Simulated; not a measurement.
The system is HfTaNO3.

```xyz
6
Lattice="3.5235 0.0000 0.0000 0.0000 3.5896 0.0000 0.0000 0.0000 5.2943" Properties=species:S:1:pos:R:3 pbc="T T T"
Ta    1.7617    1.7948    4.0272
Hf    0.0000    0.0000    1.2604
O     0.0000    1.7948    0.3135
O     1.7617    0.0000    2.3208
O     0.0000    1.7948    3.0421
N     1.7617    0.0000    4.9188
```

The cell comes from a database or a generator and needn't be the stable form of this composition.

```yaml
Program: an electronic-structure code
Task: single point
Functional: PBEsol
Potentials_or_basis: built-in PAW
Cutoff: "420 eV (not typed: the program's choice for these potentials)"
k_mesh: 8 × 8 × 5
Occupations: fermi-dirac, width 0.05 eV
Spin: no spin polarisation
```

On this cell: pressure -7.3 GPa; largest force 0.255 eV/Å; band gap on the k mesh 1.85 eV, indirect (least direct gap 1.97 eV).

The same run follows on a disturbed copy (atoms moved at random, drawn with an rms of 0.05 Å):

```xyz
6
Lattice="3.5235 0.0000 0.0000 0.0000 3.5896 0.0000 0.0000 0.0000 5.2943" Properties=species:S:1:pos:R:3 pbc="T T T"
Ta    1.7801    1.7727    4.0275
Hf    0.0592   -0.0470    1.2876
O    -0.0106    1.8437    0.3507
O     1.8151    0.0379    2.3351
O     0.0217    1.8106    3.0102
N     1.7409    0.0245    4.9313
```

Q: What does the disturbed cell give?

A: The energy moves by +18.6 meV/atom; pressure -7.1 GPa; largest force 1.786 eV/Å; band gap on the k mesh 1.92 eV, indirect (least direct gap 1.99 eV).

Forces on the atoms (eV/Å):
```
Ta   0.076  0.062  0.070
Hf   0.015  1.419  0.107
O   -0.051 -1.592 -0.809
O   -0.261  0.062  0.158
O    0.135  0.154  0.852
N    0.086 -0.106 -0.378
```

Stress tensor (GPa, compression positive):
```
-7.31  0.15  0.30
 0.15 -6.39  2.49
 0.30  2.49 -7.49
```

Caveats: odd divisions of the mesh miss points on the zone boundary, where band edges often lie, so the gap on the mesh can be too wide; spin-orbit coupling is left out, which moves the levels of the heavy elements; the PAW data sets come from PBE, with cores solved anew for the run's functional, which leaves a small shift of forces and pressure.

A k mesh can miss the band edges.

Of two timed runs behind this (PBEsol single point; inputs of 6 atoms), the shorter took 14 s of wall time and the longer 29 s, on one thread of Intel Xeon at 2.3 GHz. Launch command: `dft run input.yaml --threads 1 --pin off --max-ram 3584MiB --backend cpu --events-out ev --progress --plain --runs-dir out`. The hosts were shared, so the times are rough. The program was a development build.
